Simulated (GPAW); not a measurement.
# NaTiO3: single point with TB-mBJ

NaTiO3:

```xyz
5
Lattice="3.9023 0.0000 0.0000 0.0000 3.9023 0.0000 0.0000 0.0000 3.9023" Properties=species:S:1:pos:R:3 pbc="T T T"
Ti    1.9512    1.9512    1.9512
Na    0.0000    0.0000    0.0000
O     0.0000    1.9512    1.9512
O     1.9512    0.0000    1.9512
O     1.9512    1.9512    0.0000
```

The cell comes from a database or a generator and needn't be the stable form of this composition.

```json
{
  "Program": "GPAW 26.7.0",
  "Task": "single point",
  "Functional": "TB-mBJ",
  "Potentials or basis": "GPAW PAW data sets for LDA (gpaw-data 1.2.1)",
  "Cutoff": "800 eV",
  "Basis": "pw",
  "k mesh": "8 × 8 × 8",
  "Occupations": "fermi-dirac, width 0.05 eV",
  "Spin": "no spin polarisation",
  "Maxiter": "150"
}
```

```yaml
Band_gap_on_the_k_mesh: none (metal or under the smearing width)
```

Levels at points of the mesh, in eV from the Fermi level:
```
           k point  band 16  band 17  band 18  band 19  band 20  band 21  band 22  band 23
(0.00, 0.00, 0.00)    -0.58    -0.33    -0.33    -0.33     3.22     3.22     3.22     4.34
(0.50, 0.00, 0.00)    -1.65    -0.83    -0.42    -0.42     3.25     4.34     4.66     4.66
(0.50, 0.50, 0.00)    -1.69    -1.19    -1.19     0.37     4.67     4.67     5.29     5.46
(0.50, 0.50, 0.50)    -3.29     0.38     0.38     0.38     5.31     5.31     5.31     8.52
```

Wall time 4.7 min on 1 thread of Arm Neoverse V2, with other jobs on the host, peak memory 0.39 GiB.

Caveat: a model potential gives levels but no total energy; an odd number of electrons without spin polarisation forces a metal; a magnetic or distorted state may lie lower; semilocal functionals often make such compounds metallic where correlation or magnetic order opens a gap, which also shifts bond lengths.
